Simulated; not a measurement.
# Li2CrCl4: one candidate structure, part 2 of 2

Aim: relax Li2CrCl4 from this start, structure listed in a database for this formula (C2/m, No. 12), and see where it ends.

DFT PBE, scalar-relativistic, plane waves, PAW.

## (5) Results

What follows sums up all 2 parts. Changes of volume or cell count from the first structure of part 1.

Formation energies count from the elements, computed with the same settings in runs not shown here.

```
                          quantity                                                                       value
               cell (conventional)  a = 7.557 Å, b = 10.052 Å, c = 3.810 Å, α = 90.00°, β = 95.03°, γ = 90.00°
                       space group                                                               C2/m (No. 12)
                            volume                                                               20.59 Å³/atom
                   gap on the mesh                                                                     0.58 eV
formation energy from the elements                                                              -1.469 eV/atom
                    largest moment                                                                     3.36 μB
```

The space group stayed C2/m, and from the first guess the volume went from 20.53 to 20.59 Å³/atom. With -1.47 eV/atom it lies under the elements, which doesn't yet make it stable against other compounds of them.

These are semilocal Kohn-Sham gaps, which aren't the measured quantity. Such gaps usually fall short of the measured ones.

Run times: 3 timed runs behind this (inputs of 7 atoms) needed 34 s to 6.8 min of wall time each, on one thread of Arm Neoverse V1. Of these: PBE single point, 34 s; PBE cell relaxation, 6.8 min. Launch command: `dft run input.yaml --threads 1 --pin off --max-ram 2560MiB --backend cpu --events-out ev --progress --plain --runs-dir out`. Each time covers all that its run computed. The hosts were shared, so the times are rough. The program was a development build.
